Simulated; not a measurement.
# FePt3: energy against volume

Aim, for FePt3: follow the energy without spin against volume.

Method: DFT PBEsol, scalar-relativistic, plane waves, PAW.

### 1 The system as given

It takes space group Pm-3m (No. 221, cubic). Conventional cell: a = 3.864 Å, b = 3.864 Å, c = 3.864 Å, α = 90.00°, β = 90.00°, γ = 90.00°. Fe (site symmetry m-3m) has 12 Pt at 2.73 Å as nearest neighbours. Pt (site symmetry 4/mmm) has 4 Fe at 2.73 Å and 8 Pt at 2.73 Å as nearest neighbours.

Structure file:

```cif
data_structure
_symmetry_space_group_name_H-M 'Pm-3m'
_symmetry_Int_Tables_number 221
_cell_length_a 3.8640
_cell_length_b 3.8640
_cell_length_c 3.8640
_cell_angle_alpha 90.000
_cell_angle_beta 90.000
_cell_angle_gamma 90.000
_cell_volume 57.69
loop_
_atom_site_label
_atom_site_type_symbol
_atom_site_symmetry_multiplicity
_atom_site_Wyckoff_symbol
_atom_site_fract_x
_atom_site_fract_y
_atom_site_fract_z
_atom_site_occupancy
Fe1 Fe 1 a 0.00000 0.00000 0.00000 1
Pt1 Pt 3 c 0.00000 0.50000 0.50000 1
```

The structure comes from the Crystallography Open Database; it is used as listed.

### 2 The base input

Contents of input.yaml:

```yaml
crystal:
  lattice:
    - [3.864, 0.0, 0.0]
    - [0.0, 3.864, 0.0]
    - [0.0, 0.0, 3.864]
  atoms:
    - { symbol: Fe, position: [0.0, 0.0, 0.0], spin: 3.63 }
    - { symbol: Pt, position: [0.0, 0.5, 0.5], spin: 0.46 }
    - { symbol: Pt, position: [0.5, 0.0, 0.5], spin: 0.46 }
    - { symbol: Pt, position: [0.5, 0.5, 0.0], spin: 0.46 }
basis:
  ecutwfc: 420
kpoints:
  mp_grid: { grid: [12, 12, 12] }
hamiltonian:
  xc: pbesol
scf:
  occupations: { method: gaussian, width: 0.1 }
output:
  forces: true
  stress: true
  eigenvalues: true
  populations: true
  write_density: true
  write_potential: true
  elf: true
  volumetric_format: npy
magnetization:
  spin_polarized: true
```

It was run beforehand and gave: -10400.2508 eV/atom at zero smearing, pressure -0.95 GPa, largest force 0.000 eV/Å, no gap on the mesh, site moments Fe +3.26, Pt +0.38 (×3) μB, in 12 SCF cycles and 13 s.

### 3 V/V0 = 0.8, start: no spin polarisation

Contents of input.yaml:

```yaml
crystal:
  lattice:
    - [3.5870198506, 0.0, 0.0]
    - [0.0, 3.5870198506, 0.0]
    - [0.0, 0.0, 3.5870198506]
  atoms:
    - { symbol: Fe, position: [0.0, 0.0, 0.0] }
    - { symbol: Pt, position: [0.0, 0.5, 0.5] }
    - { symbol: Pt, position: [0.5, 0.0, 0.5] }
    - { symbol: Pt, position: [0.5, 0.5, 0.0] }
basis:
  ecutwfc: 420
kpoints:
  mp_grid: { grid: [12, 12, 12] }
hamiltonian:
  xc: pbesol
scf:
  occupations: { method: gaussian, width: 0.1 }
  lower_state_search: "off"
output:
  forces: true
  stress: true
  eigenvalues: true
  write_density: true
  write_potential: true
  elf: true
  volumetric_format: npy
```

Run with:

```bash
$ dft run input.yaml --threads 1 --pin off --max-ram 2560MiB --backend cpu --events-out ev --progress --plain --runs-dir out
```

Standard output (excerpt; [...] marks lines left out):

```text
Warning: RAYON_NUM_THREADS=1 ignored (pool sized by the plan → 1); use --threads N
[...]
Pseudopotentials: kind: paw
Pseudopotential: Fe, paw, valence charge 16, recommended cutoff 420 eV (normal), Fe.paw
Pseudopotential: Pt, paw, valence charge 18, recommended cutoff 420 eV (normal), Pt.paw
Functional definition: PBEsol
[...]
Crystal: 4 atoms, lattice volume = 46.153 Å³
Basis set: ecut = 420 eV, 895 PW (Γ), exchange–correlation on 48×48×48 points (8 copies of the dense FFT grid, shifted against one another)
Bands: 42, of which v1, the nominal top of the filled ones, is band 35 counted from 1 (34 counted from 0)
Symmetry: 48 space group operations
Space group: Pm-3m (ITA 221), of the structure as read, at distance tolerance 3.6e-5 Å
k-points: 84 of 1728
[...]
SCF iter   1: F=—  HF=-41598.087304 eV  |F-HF|=—  |Δ(HF+E_count)|=         —  Δρ=1.78e-2  dr2=1.16e-1  ethr=1.77e-3  ⟨swp⟩=5.7  Hψ=12745  notcnv=0  defer=1
[...]
SCF iter   7: F=-41598.073845 eV  HF=-41598.073845 eV  |F-HF|=7.14e-9  |Δ(HF+E_count)|=   9.61e-8  Δρ=5.34e-6  dr2=1.36e-8  ethr=1.43e-10  ⟨swp⟩=10.4  Hψ=22968  notcnv=0
[...]
SCF converged after 7 iterations
Free energy (F): -41598.073845 eV
[...]
E sigma→0 (E₀):  -41598.060345 eV
Entropy (-TS):   -0.027002 eV (-6.750 meV/atom)
Fermi energy:    29.157715 eV
[...]
--- Forces (eV/Å), atoms counted from 1 ---
  atom   1  Fe    -0.00000000     0.00000000     0.00000000
  atom   2  Pt     0.00000000     0.00000000     0.00000000
  atom   3  Pt     0.00000000    -0.00000000     0.00000000
  atom   4  Pt     0.00000000     0.00000000     0.00000000
[...]
--- Stress (GPa, compression-positive) ---
       84.339542       0.000000       0.000000
        0.000000      84.339542       0.000000
        0.000000       0.000000      84.339542
  P = ⅓ Tr σ = 84.3395 GPa (843.395 kbar)
--- Band table (eV; the first three rows and the last of 84) ---
[...]
```

Wall time 3.4 s (1 thread of AMD EPYC 9R45 (Zen 5), shared host); peak memory 0.48 GiB.

Density in a lattice plane of the grid's cell (edges 3.59 and 3.59 Å, at 0.000 of the third edge), which holds Fe and Pt.

Ten even steps from '0' (0.22 e/Å³) to '9' (35.59 e/Å³):
```
764200000000000000000246
432100000000000000000123
111000000000000000000011
000000000000000000000000
000000000000000000000000
000000000000000000000000
000000000011111000000000
000000000122222100000000
000000001122322110000000
000000001223332210000000
000000001122322110000000
000000000122222100000000
000000000011111000000000
000000000000000000000000
000000000000000000000000
000000000000000000000000
111000000000000000000011
432100000000000000000123
764200000000000000000246
985310000000000000001358
```
Columns run along the first of these edges and rows up along the second, over one cell in 24 and 20 even steps from the bottom left corner. Atoms in the plane (fractional): Fe at (0.00, 0.00), Pt at (0.50, 0.50).

ELF in the same plane.

Ten even steps from ' ' (0.16) to '@' (0.89):
```
@@%%##++--..                          ..--++##%%
##**++--::                              ::--++**
++==--::      ......................      ::--==
::::..      ..........................      ..::
          ....::::::::------::::::::....        
        ....::::::--==++++++==--::::::....      
      ......::--==++++******++++==--::......    
      ......::--++****######****++--::......    
      ......--==****##########****==--......    
        ..::--++**######**######**++--::..      
      ......--==****##########****==--......    
      ......::--++****######****++--::......    
      ......::--==++++******++++==--::......    
        ....::::::--==++++++==--::::::....      
          ....::::::::------::::::::....        
::::..      ..........................      ..::
++==--::      ......................      ::--==
##**++--::                              ::--++**
@@%%##++--..                          ..--++##%%
@@@@%%**==::                          ::==**%%@@
```
Columns run along the first of these edges and rows up along the second, over one cell in 24 and 20 even steps from the bottom left corner. Atoms in the plane (fractional): Fe at (0.00, 0.00), Pt at (0.50, 0.50).

Both are smooth fields of the valence electrons: close to the nuclei they are not physical.

Result: -10399.5151 eV/atom at zero smearing, pressure 84.34 GPa and no gap on the mesh.

### 4 V/V0 = 0.86, start: no spin polarisation

Edit input.yaml of step 3 so:

```diff
@@ -2,5 +2,5 @@
   lattice:
-    - [3.5870198506, 0.0, 0.0]
-    - [0.0, 3.5870198506, 0.0]
-    - [0.0, 0.0, 3.5870198506]
+    - [3.6745424436, 0.0, 0.0]
+    - [0.0, 3.6745424436, 0.0]
+    - [0.0, 0.0, 3.6745424436]
   atoms:
@@ -23,5 +23 @@
   eigenvalues: true
-  write_density: true
-  write_potential: true
-  elf: true
-  volumetric_format: npy
```

Run with:

```bash
$ dft run input.yaml --threads 1 --pin off --max-ram 2560MiB --backend cpu --events-out ev --progress --plain --runs-dir out
```

Standard output (excerpt; [...] marks lines left out):

```text
Warning: RAYON_NUM_THREADS=1 ignored (pool sized by the plan → 1); use --threads N
[...]
[... 4 set-up lines as earlier in the session ...]
[...]
Crystal: 4 atoms, lattice volume = 49.615 Å³
Basis set: ecut = 420 eV, 949 PW (Γ), exchange–correlation on 50×50×50 points (8 copies of the dense FFT grid, shifted against one another)
Bands: 42, of which v1, the nominal top of the filled ones, is band 35 counted from 1 (34 counted from 0)
[... 1 set-up line as earlier in the session ...]
Space group: Pm-3m (ITA 221), of the structure as read, at distance tolerance 3.7e-5 Å
k-points: 84 of 1728
[...]
SCF iter   1: F=—  HF=-41599.423760 eV  |F-HF|=—  |Δ(HF+E_count)|=         —  Δρ=1.32e-2  dr2=5.82e-2  ethr=1.77e-3  ⟨swp⟩=5.8  Hψ=12367  notcnv=0
[...]
SCF iter   7: F=-41599.414794 eV  HF=-41599.414794 eV  |F-HF|=6.72e-9  |Δ(HF+E_count)|=   2.60e-8  Δρ=3.68e-6  dr2=8.81e-9  ethr=1.43e-10  ⟨swp⟩=4.1  Hψ=10562  notcnv=0
[...]
SCF converged after 7 iterations
Free energy (F): -41599.414794 eV
[...]
E sigma→0 (E₀):  -41599.398545 eV
Entropy (-TS):   -0.032498 eV (-8.124 meV/atom)
Fermi energy:    26.632009 eV
[...]
--- Forces (eV/Å), atoms counted from 1 ---
  atom   1  Fe    -0.00000000    -0.00000000     0.00000000
  atom   2  Pt     0.00000000     0.00000000    -0.00000000
  atom   3  Pt     0.00000000    -0.00000000    -0.00000000
  atom   4  Pt     0.00000000     0.00000000    -0.00000000
[...]
--- Stress (GPa, compression-positive) ---
       42.477265       0.000000      -0.000000
        0.000000      42.477265       0.000000
        0.000000       0.000000      42.477265
  P = ⅓ Tr σ = 42.4773 GPa (424.773 kbar)
--- Band table (eV; the first three rows and the last of 84) ---
[...]
```

Run time: 3 s. Hardware: 1 thread of AMD EPYC 9R45 (Zen 5), shared host; peak memory 0.47 GiB.

Read-out: -10399.8496 eV/atom at zero smearing, pressure 42.48 GPa and no gap on the mesh.

### 5 V/V0 = 0.92, start: no spin polarisation

Edit input.yaml of step 4 so:

```diff
@@ -2,5 +2,5 @@
   lattice:
-    - [3.6745424436, 0.0, 0.0]
-    - [0.0, 3.6745424436, 0.0]
-    - [0.0, 0.0, 3.6745424436]
+    - [3.7580832245, 0.0, 0.0]
+    - [0.0, 3.7580832245, 0.0]
+    - [0.0, 0.0, 3.7580832245]
   atoms:
```

Run with:

```bash
$ dft run input.yaml --threads 1 --pin off --max-ram 2560MiB --backend cpu --events-out ev --progress --plain --runs-dir out
```

Standard output (excerpt; [...] marks lines left out):

```text
Warning: RAYON_NUM_THREADS=1 ignored (pool sized by the plan → 1); use --threads N
[...]
[... 4 set-up lines as earlier in the session ...]
[...]
Crystal: 4 atoms, lattice volume = 53.076 Å³
Basis set: ecut = 420 eV, 1021 PW (Γ), exchange–correlation on 54×54×54 points (8 copies of the dense FFT grid, shifted against one another)
Bands: 42, of which v1, the nominal top of the filled ones, is band 35 counted from 1 (34 counted from 0)
[... 1 set-up line as earlier in the session ...]
Space group: Pm-3m (ITA 221), of the structure as read, at distance tolerance 3.8e-5 Å
k-points: 84 of 1728
[...]
SCF iter   1: F=—  HF=-41600.012653 eV  |F-HF|=—  |Δ(HF+E_count)|=         —  Δρ=1.05e-2  dr2=3.85e-2  ethr=1.77e-3  ⟨swp⟩=5.8  Hψ=12073  notcnv=0
[...]
SCF iter   6: F=-41600.004731 eV  HF=-41600.004731 eV  |F-HF|=1.70e-8  |Δ(HF+E_count)|=   1.54e-7  Δρ=1.10e-5  dr2=4.74e-8  ethr=1.43e-10  ⟨swp⟩=5.8  Hψ=14259  notcnv=0
[...]
SCF converged after 6 iterations
Free energy (F): -41600.004731 eV
[...]
E sigma→0 (E₀):  -41599.985597 eV
Entropy (-TS):   -0.038268 eV (-9.567 meV/atom)
Fermi energy:    24.433252 eV
[...]
--- Forces (eV/Å), atoms counted from 1 ---
  atom   1  Fe     0.00000000    -0.00000000     0.00000000
  atom   2  Pt     0.00000000    -0.00000000     0.00000000
  atom   3  Pt     0.00000000    -0.00000000     0.00000000
  atom   4  Pt     0.00000000    -0.00000000    -0.00000000
[...]
--- Stress (GPa, compression-positive) ---
       13.948666       0.000000       0.000000
        0.000000      13.948666       0.000000
        0.000000       0.000000      13.948666
  P = ⅓ Tr σ = 13.9487 GPa (139.487 kbar)
--- Band table (eV; the first three rows and the last of 84) ---
[...]
```

It took 2.9 s on 1 thread of AMD EPYC 9R45 (Zen 5), shared host; peak memory 0.48 GiB.

Result: -10399.9964 eV/atom at zero smearing, pressure 13.95 GPa and no gap on the mesh.

(Part 1 of 2 ends here.)
